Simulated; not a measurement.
**Se²⁺ in [Ar] 3d10 4s2 4p2: an all-electron calculation**

Aim: the levels, the sizes of the orbitals and the parts of the energy of the selenium ion Se2+.

Program: a radial shooting solver on a logarithmic mesh, Libxc functionals. Level of theory: scalar-relativistic Kohn-Sham, TASK exchange with Perdew-Wang LDA correlation, spin-polarised, spherical densities, finite nucleus; open shells are filled with parallel spins first. These are calculated values, not measurements, unless marked.

## (1) The system

```
element            : selenium (Z = 34)
charge             : +2
electrons          : 32
configuration      : [Ar] 3d10 4s2 4p2
nuclear rms radius : 4.14 fm
```

Outer shells as boxes (Hund's rule):

Se²⁺
```
[Ar] core
3d [↑↓][↑↓][↑↓][↑↓][↑↓]
4s [↑↓]
4p [↑ ][↑ ][  ]
```

## (2) Self-consistent calculation

The run's settings:

```text
Z 34
configuration [Ar] 3d10 4s2 4p2 5s0 4d0 5p0 4f0
relativity scalar-relativistic
functional task,pw
spin polarised
nucleus finite rms 4.14 fm
c 137.035999084
```

Launch:

```bash
$ python run_ks.py task.json out
```

All runs below come from this command, one after another.

What does the calculation give?

As calculated:

```
                        quantity                   value
                    total energy     -2428.52969 hartree
exchange-correlation share of it                  3.57 %
                            −T/E                  1.0202
          highest occupied level       4p up, -27.108 eV
    most extended occupied level  4p up, <r> = 1.95 bohr
 radius at density 0.001 e/bohr³               3.54 bohr
    maxima of the radial density                       3
         ionisation energy, NIST         31.70 (exp.) eV
```

**Reading.** The radial density shows 3 maxima for 4 occupied principal shells; where shells overlap, one shows as a shoulder or not at all. Relativity lifts −T/E to 1.020. Minus the highest eigenvalue, 27.108 eV, is 86 % of the tabulated ionisation energy (31.70 eV); the potential of a semilocal functional falls off too fast, so its top eigenvalue is too shallow. Open shells are spherical and high-spin; term and fine-structure splittings are not resolved.

**Sources of the measured values.**

NIST reports: ionisation energy of Se²⁺ 31.697 ± 0.019 eV.

The run behind this took 0.21 s of wall time on one thread (processor not recorded).
